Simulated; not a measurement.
# C₂H₆Sb radical: single points with varied inputs

Aim: run C₂H₆Sb radical under a spread of inputs, and see what each costs and gives.

Computed with an electronic-structure code, Gaussian basis. Level: the settings change from run to run.

## 1. The molecule

An earlier PBE0-D4 in a triple-zeta def2 set relaxation fixed the geometry. Sb takes a core potential in def2 sets; no spin-orbit term is included.

SMILES `[CH2][SbH][CH3]`, 9 atoms, charge 0, spin multiplicity 2.

Atoms are counted from 1 here; the program's logs count them from 0.

Bond lengths: C1–Sb2 2.098 Å, C1–H4 1.085 Å, C1–H5 1.084 Å, Sb2–C3 2.161 Å, Sb2–H6 1.714 Å, C3–H7 1.088 Å, C3–H8 1.090 Å, C3–H9 1.090 Å. Angles: Sb2–C1–H4 120.6°, Sb2–C1–H5 121.5°, H4–C1–H5 116.3°, C1–Sb2–C3 96.4°, C1–Sb2–H6 94.5°, C3–Sb2–H6 95.3°, Sb2–C3–H7 110.3°, Sb2–C3–H8 108.5°, Sb2–C3–H9 109.1°, H7–C3–H8 109.8°, H7–C3–H9 110.1°, H8–C3–H9 108.9°.

## 2. HSE06/def2-TZVP

Options: charge -1, multiplicity 1, atoms shaken by 0.08 Å, D3(BJ) with three-body dispersion.

File in.yaml:

```yaml
crystal:
  periodic: [false, false, false]
  atoms:
    - {symbol: C, position_ang: [-0.636762, 0.618677, -1.483488]}
    - {symbol: Sb, position_ang: [0.833103, 1.147810, 0.046273]}
    - {symbol: C, position_ang: [0.523161, -0.999525, 1.065679]}
    - {symbol: H, position_ang: [-0.554089, -0.213861, -2.183677]}
    - {symbol: H, position_ang: [-1.235726, 1.384770, -1.950144]}
    - {symbol: H, position_ang: [-0.359484, 1.756985, 1.008527]}
    - {symbol: H, position_ang: [-0.452078, -1.201909, 1.105598]}
    - {symbol: H, position_ang: [0.995612, -1.678917, 0.251822]}
    - {symbol: H, position_ang: [1.009532, -0.972856, 1.989049]}
basis:
  gaussian: {orbitals: def2-TZVP}
total_charge: -1
hamiltonian: {xc: {name: HSE06}, dispersion: d3bjatm}
```

On the command line:

```sh
$ dft run in.yaml --threads 4 --pin off --events-out ev --progress --plain --max-ram 10444MiB
```

The program printed:

```text
Functional definition: HSE06
  name "HSE06"
  cite "Heyd, Scuseria & Ernzerhof, J. Chem. Phys. 118, 8207 (2003) doi:10.1063/1.1564060"
  cite "Krukau, Vydrov, Izmaylov & Scuseria, J. Chem. Phys. 125, 224106 (2006) doi:10.1063/1.2404663"
  cite "Heyd & Scuseria, J. Chem. Phys. 120, 7274 (2004) doi:10.1063/1.1668634"
  cite "Ernzerhof & Perdew, J. Chem. Phys. 109, 3313 (1998) doi:10.1063/1.476928"
  cite "Perdew, Burke & Ernzerhof, Phys. Rev. Lett. 77, 3865 (1996) doi:10.1103/PhysRevLett.77.3865"
  parent pbe
  parameter a = 0.25
  parameter omega = 0.11/bohr
  # The whole range is PBE's own exchange, as in plane waves. The composition of these papers is wPBEh.
  exchange = pbe_x - a*pbe_x_sr(omega) + a*exact_x_sr(omega)
  correlation = pbe_c
1065 factors; their error is unknown
82 factors; integrals over basis functions are off by at most 4.3e-7 eV
mean field evaluation 1: about -8695.1622 eV, gradient 6.1e1 eV
mean field evaluation 2: about -8647.4105 eV, gradient 1.2e2 eV
mean field evaluation 4: about -8704.3559 eV, gradient 1.4e1 eV
mean field evaluation 8: about -8704.8569 eV, gradient 1.0e-1 eV
mean field evaluation 16: about -8705.0168 eV, gradient 9.6e-4 eV
mean field -8705.01677168 eV, -319.9034658870 hartree, gradient 4.9e-5 eV, S^2 0.000000; 0 other end points of the search recorded, 0 dependent functions left out
reference -8705.01681464 eV, -319.9034674657 hartree; 21, 21 occupied and 127, 127 virtual orbitals, 1065 factors
Total energy: -8705.14185506 eV, -319.9080626165 hartree
```

Run time: 1.6 s. Hardware: 4 threads of Arm Neoverse V1, shared host; peak memory 0.3 GiB.

## 3. PBE-QIDH/def2-mTZVP

File in.yaml:

```yaml
crystal:
  periodic: [false, false, false]
  atoms:
    - {symbol: C, position_ang: [-0.576847, 0.668911, -1.516534]}
    - {symbol: Sb, position_ang: [0.754884, 1.000156, 0.069801]}
    - {symbol: C, position_ang: [0.524904, -0.942157, 0.987769]}
    - {symbol: H, position_ang: [-0.468778, -0.202107, -2.154905]}
    - {symbol: H, position_ang: [-1.233782, 1.452176, -1.878489]}
    - {symbol: H, position_ang: [-0.405241, 1.782768, 1.059804]}
    - {symbol: H, position_ang: [-0.529748, -1.191299, 1.086544]}
    - {symbol: H, position_ang: [1.022524, -1.682034, 0.360440]}
    - {symbol: H, position_ang: [1.000484, -0.932511, 1.968571]}
basis:
  gaussian: {orbitals: def2-mTZVP}
magnetization: {spin_polarized: true, initial_magnetization: 1}
hamiltonian: {xc: {name: PBE-QIDH}}
output: {forces: true}
```

Launched as before.

The program printed:

```text
Functional definition: PBE-QIDH
  name "PBE-QIDH"
  cite "Brémond, Sancho-García, Pérez-Jiménez & Adamo, J. Chem. Phys. 141, 031101 (2014) doi:10.1063/1.4890314"
  cite "Perdew, Burke & Ernzerhof, Phys. Rev. Lett. 77, 3865 (1996) doi:10.1103/PhysRevLett.77.3865"
  parameter a = 3^(-1/3)
  parameter c = 1/3
  exchange = (1 - a)*pbe_x + a*exact_x
  correlation = (1 - c)*pbe_c + c*(mp2_os + mp2_ss)
980 factors; integrals over basis functions are off by at most 1.1e-3 eV
mean field evaluation 1: about -8686.5434 eV, gradient 3.1e1 eV
mean field evaluation 2: about -8686.6813 eV, gradient 3.1e1 eV
mean field evaluation 4: about -8692.3046 eV, gradient 2.6e0 eV
mean field evaluation 8: about -8692.5030 eV, gradient 3.3e-1 eV
mean field evaluation 16: about -8692.5066 eV, gradient 3.9e-3 eV
mean field -8692.50660555 eV, -319.4437257613 hartree, gradient 6.4e-6 eV, S^2 0.761908; 0 other end points of the search recorded, 0 dependent functions left out
6 core orbitals not correlated: weight in the atoms' cores, before any rotation towards them, 1.000 or more for the frozen orbitals, at most 0.000 for the correlated occupied ones
reference -8692.50661847 eV, -319.4437262362 hartree; 15, 14 occupied and 71, 72 virtual orbitals, 980 factors
second order -12.42526669 eV of doubles, -0.00000000 eV of singles
the calculation of the forces begins
Total energy: -8696.64837403 eV, -319.5959329458 hartree
Atom 0 at    -0.576847     0.668911    -1.516534 Å, force    -0.063879    -0.009677    -0.152506 eV/Å
Atom 1 at     0.754884     1.000156     0.069801 Å, force    -0.032674    -0.083496     0.081188 eV/Å
Atom 2 at     0.524904    -0.942157     0.987769 Å, force     0.003383     0.048295    -0.020030 eV/Å
Atom 3 at    -0.468778    -0.202107    -2.154905 Å, force    -0.039815     0.157325     0.100677 eV/Å
Atom 4 at    -1.233782     1.452176    -1.878489 Å, force     0.102379    -0.152138     0.050438 eV/Å
Atom 5 at    -0.405241     1.782768     1.059804 Å, force     0.027945    -0.029243    -0.023437 eV/Å
Atom 6 at    -0.529748    -1.191299     1.086544 Å, force     0.176456     0.012199    -0.004894 eV/Å
Atom 7 at     1.022524    -1.682034     0.360440 Å, force    -0.088265     0.088207     0.118603 eV/Å
Atom 8 at     1.000484    -0.932511     1.968571 Å, force    -0.085530    -0.031472    -0.150039 eV/Å
Dipole moment:    -0.014364    -0.128251    -0.005762 e Å
```

Wall time 6 s (4 threads of Arm Neoverse V1, shared host); peak memory 0.3 GiB.

Largest force 0.191 eV/Å, dipole 0.62 D, ⟨S²⟩ 0.762.

## 4. B97/def2-mTZVP

This run has restricted open-shell orbitals, atoms shaken by 0.15 Å, a point charge of 0.50 e beside it.

File in.yaml:

```yaml
crystal:
  periodic: [false, false, false]
  atoms:
    - {symbol: C, position_ang: [-0.702886, 0.482916, -1.291841]}
    - {symbol: Sb, position_ang: [0.812132, 1.019655, 0.045631]}
    - {symbol: C, position_ang: [0.675974, -0.943699, 0.932047]}
    - {symbol: H, position_ang: [-0.310404, -0.476736, -1.937200]}
    - {symbol: H, position_ang: [-1.435659, 1.644994, -1.684482]}
    - {symbol: H, position_ang: [-0.172152, 1.795571, 1.067643]}
    - {symbol: H, position_ang: [-0.581119, -1.259492, 0.943293]}
    - {symbol: H, position_ang: [1.015451, -1.683668, 0.274909]}
    - {symbol: H, position_ang: [0.858584, -1.086419, 2.068684]}
basis:
  gaussian: {orbitals: def2-mTZVP, point_charges: [{charge: 0.50, position_ang: [3.706, 0.778, -0.368]}]}
magnetization: {spin_polarized: false, initial_magnetization: 1}
hamiltonian: {xc: {name: B97}}
output: {forces: true}
```

Same command.

The program printed:

```text
Functional definition: B97
  name "B97"
  cite "Becke, J. Chem. Phys. 107, 8554 (1997) doi:10.1063/1.475007"
  parameter cx = 0.1943
  parameter cx0 = 0.8094
  parameter cx1 = 0.5073
  parameter cx2 = 0.7481
  parameter css0 = 0.1737
  parameter css1 = 2.3487
  parameter css2 = -2.4868
  parameter cos0 = 0.9454
  parameter cos1 = 0.7471
  parameter cos2 = -4.5961
  exchange = spin_sum(e_x_unif_s*poly(b97_u_x, cx0, cx1, cx2)) + cx*exact_x
  correlation = spin_sum(e_c_pw_same_spin*poly(b97_u_same, css0, css1, css2))
      + integral(e_c_pw_opposite_spin*poly(b97_u_opposite, cos0, cos1, cos2))
980 factors; integrals over basis functions are off by at most 1.2e-3 eV
mean field evaluation 1: about -8696.4168 eV, gradient 5.9e1 eV
mean field evaluation 2: about -8696.5094 eV, gradient 5.9e1 eV
mean field evaluation 4: about -8702.3722 eV, gradient 2.9e1 eV
mean field evaluation 8: about -8705.7388 eV, gradient 4.5e-1 eV
mean field evaluation 16: about -8705.7461 eV, gradient 1.2e-3 eV
mean field -8705.74610283 eV, -319.9302683124 hartree, gradient 7.3e-5 eV, S^2 0.750000; 0 other end points of the search recorded, 0 dependent functions left out
the calculation of the forces begins
reference -8705.74613057 eV, -319.9302693316 hartree; 21, 20 occupied and 71, 72 virtual orbitals, 980 factors
Total energy: -8705.74613057 eV, -319.9302693316 hartree
Atom 0 at    -0.702886     0.482916    -1.291841 Å, force    -0.801007     1.732126    -2.417471 eV/Å
Atom 1 at     0.812132     1.019655     0.045631 Å, force     1.452487    -0.895018    -0.408565 eV/Å
Atom 2 at     0.675974    -0.943699     0.932047 Å, force    -5.013337    -0.403206     3.092170 eV/Å
Atom 3 at    -0.310404    -0.476736    -1.937200 Å, force    -1.757634     2.639482     0.887378 eV/Å
Atom 4 at    -1.435659     1.644994    -1.684482 Å, force     2.187929    -4.266186     0.600340 eV/Å
Atom 5 at    -0.172152     1.795571     1.067643 Å, force    -0.813050     0.844697     1.087715 eV/Å
Atom 6 at    -0.581119    -1.259492     0.943293 Å, force     3.299882     1.186080    -0.175531 eV/Å
Atom 7 at     1.015451    -1.683668     0.274909 Å, force     1.261940    -1.203001    -0.624426 eV/Å
Atom 8 at     0.858584    -1.086419     2.068684 Å, force     0.518810     0.241820    -2.072589 eV/Å
Dipole moment:    -0.403230    -0.069899     0.030283 e Å
```

It took 5.5 s on 4 threads of Arm Neoverse V1, shared host; peak memory 0.31 GiB.

Largest force 5.904 eV/Å, dipole 1.97 D.

## 5. B2GP-PLYP/def2-mTZVPP

Set apart from the defaults: multiplicity 4.

File in.yaml:

```yaml
crystal:
  periodic: [false, false, false]
  atoms:
    - {symbol: C, position_ang: [-0.576847, 0.668911, -1.516534]}
    - {symbol: Sb, position_ang: [0.754884, 1.000156, 0.069801]}
    - {symbol: C, position_ang: [0.524904, -0.942157, 0.987769]}
    - {symbol: H, position_ang: [-0.468778, -0.202107, -2.154905]}
    - {symbol: H, position_ang: [-1.233782, 1.452176, -1.878489]}
    - {symbol: H, position_ang: [-0.405241, 1.782768, 1.059804]}
    - {symbol: H, position_ang: [-0.529748, -1.191299, 1.086544]}
    - {symbol: H, position_ang: [1.022524, -1.682034, 0.360440]}
    - {symbol: H, position_ang: [1.000484, -0.932511, 1.968571]}
basis:
  gaussian: {orbitals: def2-mTZVPP}
magnetization: {spin_polarized: true, initial_magnetization: 3}
hamiltonian: {xc: {name: B2GP-PLYP}}
```

Launched as before.

The program printed:

```text
Functional definition: B2GP-PLYP
  name "B2GP-PLYP"
  cite "Karton, Tarnopolsky, Lamère, Schatz & Martin, J. Phys. Chem. A 112, 12868 (2008) doi:10.1021/jp801805p"
  cite "Becke, Phys. Rev. A 38, 3098 (1988) doi:10.1103/PhysRevA.38.3098"
  cite "Lee, Yang & Parr, Phys. Rev. B 37, 785 (1988) doi:10.1103/PhysRevB.37.785"
  parameter a = 0.65
  parameter c = 0.36
  exchange = (1 - a)*b88_x + a*exact_x
  correlation = (1 - c)*lyp_c + c*(mp2_os + mp2_ss)
1057 factors; integrals over basis functions are off by at most 1.2e-3 eV
mean field evaluation 1: about -8681.6761 eV, gradient 2.7e1 eV
mean field evaluation 2: about -8681.7746 eV, gradient 2.7e1 eV
mean field evaluation 4: about -8685.5228 eV, gradient 2.1e0 eV
mean field evaluation 8: about -8685.5934 eV, gradient 4.0e-1 eV
mean field evaluation 16: about -8685.6002 eV, gradient 1.8e-2 eV
mean field evaluation 32: about -8685.6005 eV, gradient 2.1e-4 eV
mean field -8685.60050812 eV, -319.1899313621 hartree, gradient 9.0e-6 eV, S^2 3.766496; 2 other end points of the search recorded, 0 dependent functions left out
6 core orbitals not correlated: weight in the atoms' cores, before any rotation towards them, 1.000 or more for the frozen orbitals, at most 0.000 for the correlated occupied ones
reference -8685.60063322 eV, -319.1899359593 hartree; 16, 13 occupied and 82, 85 virtual orbitals, 1057 factors
second order -13.34648215 eV of doubles, -0.00000000 eV of singles
Total energy: -8690.40536680 eV, -319.3665066614 hartree
```

Wall time 5.5 s (4 threads of Arm Neoverse V1, shared host); peak memory 0.28 GiB.

⟨S²⟩ 3.766.

[end of part 1 of 2]
